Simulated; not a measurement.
# GaN: stress in a strained cell

Aim: deform GaN (equal xx and yy strain of -3 %) and compute stress, forces and field gradients with LAPW, PAW and all-electron datasets made for the crystal.

Method: DFT PBEsol, scalar-relativistic.

## 1. The structure to begin with

Symmetry: Fm-3m, No. 225, cubic system. Conventional cell: a = 3.985 Å, b = 3.985 Å, c = 3.985 Å, α = 90.00°, β = 90.00°, γ = 90.00°. Ga (site symmetry m-3m) is surrounded by 6 N at 1.99 Å. N (site symmetry m-3m) has 6 Ga at 1.99 Å as nearest neighbours.

As a file:

```cif
data_structure
_symmetry_space_group_name_H-M 'P 1'
_symmetry_Int_Tables_number 1
_cell_length_a 2.8178
_cell_length_b 2.8178
_cell_length_c 2.8178
_cell_angle_alpha 60.000
_cell_angle_beta 60.000
_cell_angle_gamma 60.000
_cell_volume 15.82
loop_
_atom_site_label
_atom_site_type_symbol
_atom_site_fract_x
_atom_site_fract_y
_atom_site_fract_z
_atom_site_occupancy
Ga1 Ga 0.50000 0.50000 0.50000 1
N1 N 0.00000 0.00000 0.00000 1
```

Atoms are numbered in the order of the input: Ga1, N2.

## 2. The deformed structure

Space group Fm-3m before, I4/mmm after.

## 3. LAPW, all electrons

The input, input.yaml:

```yaml
crystal:
  lattice:
    - [0.0, 1.932725, 1.9925]
    - [1.932725, 0.0, 1.9925]
    - [1.932725, 1.932725, 0.0]
  atoms:
    - { symbol: Ga, position: [0.5, 0.5, 0.5] }
    - { symbol: "N", position: [0.0, 0.0, 0.0] }
kpoints:
  mp_grid: { grid: [13, 13, 13] }
  band_path:
    path:
      - [0.0, 0.0, 0.0]
      - [0.0, 0.5, 0.5]
      - [0.25, 0.75, 0.5]
      - [0.0, 0.5, 0.0]
      - [0.0, 0.0, 0.0]
      - [0.5, 0.5, 0.0]
      - [0.3676125, 0.6323875, 0.0]
      - [-0.3676125, 0.3676125, 0.0]
      - [0.0, 0.0, 0.0]
    npoints: 5
scf:
  occupations: { method: fermi_dirac, width: 0.02 }
hamiltonian:
  xc: pbesol
  pseudopotentials: { kind: all_electron, lapw: { basis_error: 0.001 } }
output:
  forces: true
  stress: true
  eigenvalues: true
```

Started as:

```console
dft run input.yaml --threads 1 --pin off --max-ram 3072MiB --backend cpu --events-out ev --progress --plain --runs-dir out
```

Log, shortened:

```text
LAPW: plane waves up to 10.626 Å⁻¹, error target 1.0e-3 eV per atom; small_component_spin mean_spin; N in spheres of 0.847 Å, 7 of its electrons in bands, Dirac shells []; Ga in spheres of 1.085 Å, 21 of its electrons in bands, Dirac shells []
[...]
Pseudopotentials: kind: all_electron
Pseudopotential: Ga, LAPW, valence charge 21, Koelling and Harmon's equation, gaussian nucleus
Pseudopotential: N, LAPW, valence charge 7, Koelling and Harmon's equation, gaussian nucleus
Functional definition: PBEsol
[...]
Crystal: 2 atoms, lattice volume = 14.886 Å³
Basis set: ecut = 430.2186370958929 eV, 315 PW (Γ), exchange–correlation at level 2
Bands: 18, of which v1, the nominal top of the filled ones, is band 14 counted from 1 (13 counted from 0)
Symmetry: 16 space group operations
Space group: I4/mmm (ITA 139), of the structure as read, at distance tolerance 2.5e-5 Å
k-points: 196 of 2197
[...]
SCF iter   1: F=—  HF=-54346.146109 eV  |F-HF|=—  |Δ(HF+E_count)|=         —  Δρ=1.71e-1  dr2=4.28e0  ethr=1.53e-2  ⟨swp⟩=2.0  Hψ=22857  notcnv=0
[...]
the basis was enlarged: its passes take 105.0 KiB over the memory plan, 1 of 1 planned eigensolver slots
[...]
SCF iter   7: F=-54344.053068 eV  HF=-54344.053068 eV  |F-HF|=7.49e-10  |Δ(HF+E_count)|=   3.91e-7  Δρ=4.61e-6  dr2=1.42e-9  ethr=1.81e-9  ⟨swp⟩=2.8  Hψ=10064  notcnv=0
[...]
NSCF: frozen V_eff on 41 k-points
SCF converged after 7 iterations
Free energy (F): -54344.053068 eV
[...]
E sigma→0 (E₀):  -54344.053068 eV
Fermi energy:    21.635560 eV
[...]
--- Forces (eV/Å), atoms counted from 1 ---
  atom   1  Ga     0.00000000     0.00000000     0.00000000
  atom   2  N     -0.00000000    -0.00000000     0.00000000
[...]
--- Stress (GPa, compression-positive) ---
       98.520151       0.000000       0.000000
        0.000000      98.520151       0.000000
        0.000000       0.000000      78.396671
  P = ⅓ Tr σ = 91.8123 GPa (918.123 kbar)
--- Band table (eV; the first three rows and the last of 196) ---
  k-point 0: bands = ["-352.7360", "-121.8593", "-72.8059", "-72.7755", "-72.7755", "0.4767", "6.2647", "6.3155", "6.3155", "6.4494", "6.5026", "19.5395", "19.5395", "19.8086", "25.7995", "36.2358", "36.4761", "36.4761"]
[...]
```

Run time: 14 s. Hardware: 1 thread of Intel Xeon 6975P-C (Granite Rapids), shared host; peak memory 0.58 GiB.

Result: pressure 91.81 GPa; gap 1.94 eV.

## 4. Frozen-core PAW

The input, input.yaml:

```yaml
crystal:
  lattice:
    - [0.0, 1.932725, 1.9925]
    - [1.932725, 0.0, 1.9925]
    - [1.932725, 1.932725, 0.0]
  atoms:
    - { symbol: Ga, position: [0.5, 0.5, 0.5] }
    - { symbol: "N", position: [0.0, 0.0, 0.0] }
kpoints:
  mp_grid: { grid: [13, 13, 13] }
scf:
  occupations: { method: fermi_dirac, width: 0.02 }
hamiltonian:
  xc: pbesol
  pseudopotentials: { kind: paw }
output:
  forces: true
  stress: true
  eigenvalues: true
  efg: { contact_densities: true }
```

Started as:

```console
dft run input.yaml --threads 1 --pin off --max-ram 3072MiB --backend cpu --events-out ev --progress --plain --runs-dir out
```

Log, shortened:

```text
[...]
Pseudopotentials: kind: paw
Pseudopotential: Ga, paw, valence charge 13, recommended cutoff 420 eV (normal)
Pseudopotential: N, paw, valence charge 5, recommended cutoff 420 eV (normal)
Functional definition: PBEsol
[...]
Crystal: 2 atoms, lattice volume = 14.886 Å³
Basis set: ecut = 420 eV, 291 PW (Γ), exchange–correlation on 40×40×40 points (8 copies of the dense FFT grid, shifted against one another)
Bands: 13, of which v1, the nominal top of the filled ones, is band 9 counted from 1 (8 counted from 0)
Symmetry: 16 space group operations
Space group: I4/mmm (ITA 139), of the structure as read, at distance tolerance 2.5e-5 Å
k-points: 196 of 2197
[...]
SCF iter   1: F=—  HF=-4121.088041 eV  |F-HF|=—  |Δ(HF+E_count)|=         —  Δρ=1.73e-2  dr2=3.41e-2  ethr=1.77e-3  ⟨swp⟩=4.9  Hψ=13455  notcnv=0
[...]
Fermi energy:    18.930275 eV
[...]
--- Forces (eV/Å), atoms counted from 1 ---
  atom   1  Ga     0.00000000     0.00000000    -0.00000000
  atom   2  N     -0.00000000     0.00000000     0.00000000
[...]
--- Stress (GPa, compression-positive) ---
       98.413347       0.000000       0.000000
        0.000000      98.413347      -0.000000
        0.000000       0.000000      78.271169
  P = ⅓ Tr σ = 91.6993 GPa (916.993 kbar)
--- PAW observables at the nuclei: V_zz in 10²¹ V/m², potentials from the cell's mean, atoms counted from 1 ---
  atom   1  Ga V_zz =    +3.426982   η = 0.0000   by run symmetry: allowed
            electrostatic potential = -4143.270480 V   contact ρ = 187020.466892 e/Å³
  atom   2  N  V_zz =    -0.040207   η = 0.0000   by run symmetry: allowed
            electrostatic potential = -527.243729 V   contact ρ = 1403.348370 e/Å³
--- Band table (eV; the first three rows and the last of 196) ---
  k-point 0: bands = ["-2.2297", "3.5808", "3.6302", "3.6302", "3.7646", "3.8201", "16.8296", "16.8296", "17.0986", "23.0643", "33.5436", "33.7819", "33.7819"]
[...]
```

It took 2.3 s on 1 thread of Intel Xeon 6975P-C (Granite Rapids), shared host; peak memory 0.43 GiB.

Read from it: pressure 91.70 GPa; gap on the k mesh 2.05 eV (an odd mesh misses the zone boundary); Vzz Ga1 3.43 (η = 0.00), N2 -0.04 (η = 0.00) (10²¹ V/m²).

## 5. Datasets made for this crystal

Changes to input.yaml since step 4:

```diff
@@ -14,3 +14,3 @@
   xc: pbesol
-  pseudopotentials: { kind: paw }
+  pseudopotentials: { kind: all_electron, datasets: crystal }
 output:
```

Started as:

```console
dft run input.yaml --threads 1 --pin off --max-ram 3072MiB --backend cpu --events-out ev --progress --plain --runs-dir out
```

Log, shortened:

```text
[...]
Pseudopotentials: kind: all_electron
Pseudopotential: Ga, paw, valence charge 21, recommended cutoff 500 eV (normal), Koelling and Harmon's equation, gaussian nucleus
Pseudopotential: N, paw, valence charge 5, recommended cutoff 500 eV (normal), Koelling and Harmon's equation, gaussian nucleus
Functional definition: PBEsol
[...]
Crystal: 2 atoms, lattice volume = 14.886 Å³
Basis set: ecut = 500 eV, 363 PW (Γ), exchange–correlation on 48×48×40 points (8 copies of the dense FFT grid, shifted against one another)
Bands: 13, of which v1, the nominal top of the filled ones, is band 9 counted from 1 (8 counted from 0)
Symmetry: 16 space group operations
Space group: I4/mmm (ITA 139), of the structure as read, at distance tolerance 2.5e-5 Å
k-points: 196 of 2197
[...]
  atom   1  Ga     0.00000000     0.00000000     0.00000000
  atom   2  N     -0.00000000     0.00000000     0.00000000
[...]
--- Stress (GPa, compression-positive) ---
       98.516903       0.000000       0.000000
        0.000000      98.516903      -0.000000
        0.000000       0.000000      78.396788
  P = ⅓ Tr σ = 91.8102 GPa (918.102 kbar)
  It holds what live shells' own plane waves past their cutoff add
--- PAW observables at the nuclei: V_zz in 10²¹ V/m², potentials from the cell's mean, atoms counted from 1 ---
  atom   1  Ga V_zz =    +3.408641   η = 0.0000   by run symmetry: allowed
            electrostatic potential = -4141.325359 V   contact ρ = 187088.351305 e/Å³
  atom   2  N  V_zz =    -0.025737   η = 0.0000   by run symmetry: allowed
            electrostatic potential = -526.405322 V   contact ρ = 1403.586651 e/Å³
--- Band table (eV; the first three rows and the last of 196) ---
  k-point 0: bands = ["0.4767", "6.2644", "6.3157", "6.3157", "6.4496", "6.5021", "19.5395", "19.5395", "19.8086", "25.7996", "36.2357"]
[...]
```

Wall time 11 s (1 thread of Intel Xeon 6975P-C (Granite Rapids), shared host); peak memory 0.72 GiB.

Read from it: pressure 91.81 GPa; gap on the k mesh 2.05 eV (an odd mesh misses the zone boundary); Vzz Ga1 3.41 (η = 0.00), N2 -0.03 (η = 0.00) (10²¹ V/m²).

## 6. Side by side

Stress (GPa, compression positive):

| method | xx | yy | zz | yz | xz | xy |
| --- | --- | --- | --- | --- | --- | --- |
| LAPW | 98.52 | 98.52 | 78.40 | 0.00 | 0.00 | 0.00 |
| PAW | 98.41 | 98.41 | 78.27 | 0.00 | 0.00 | 0.00 |
| crystal datasets | 98.52 | 98.52 | 78.40 | 0.00 | 0.00 | 0.00 |

| method | pressure (GPa) | gap on the k mesh (eV) | Vzz Ga1 (10²¹ V/m²) | Vzz N2 (10²¹ V/m²) | SCF cycles, all passes |
| --- | --- | --- | --- | --- | --- |
| LAPW | 91.81 | 2.05 | – | – | 7 |
| PAW | 91.70 | 2.05 | 3.43 | -0.04 | 6 |
| crystal datasets | 91.81 | 2.05 | 3.41 | -0.03 | 8 |

## 7. What came out

| quantity | value |
| --- | --- |
| pressure | LAPW 91.81, PAW 91.70, crystal datasets 91.81 GPa |
| largest shear or deviatoric stress (LAPW) | 13.42 GPa |

In words: The largest part of the stress beyond the pressure is 13.42 GPa in size, in the zz component; the atoms are carried along and not relaxed. No run of the undeformed cell stands beside it, so the pressure holds what the given cell had before the change. PAW: stress within 0.13 GPa of LAPW. Crystal datasets: stress within 0.01 GPa of LAPW.
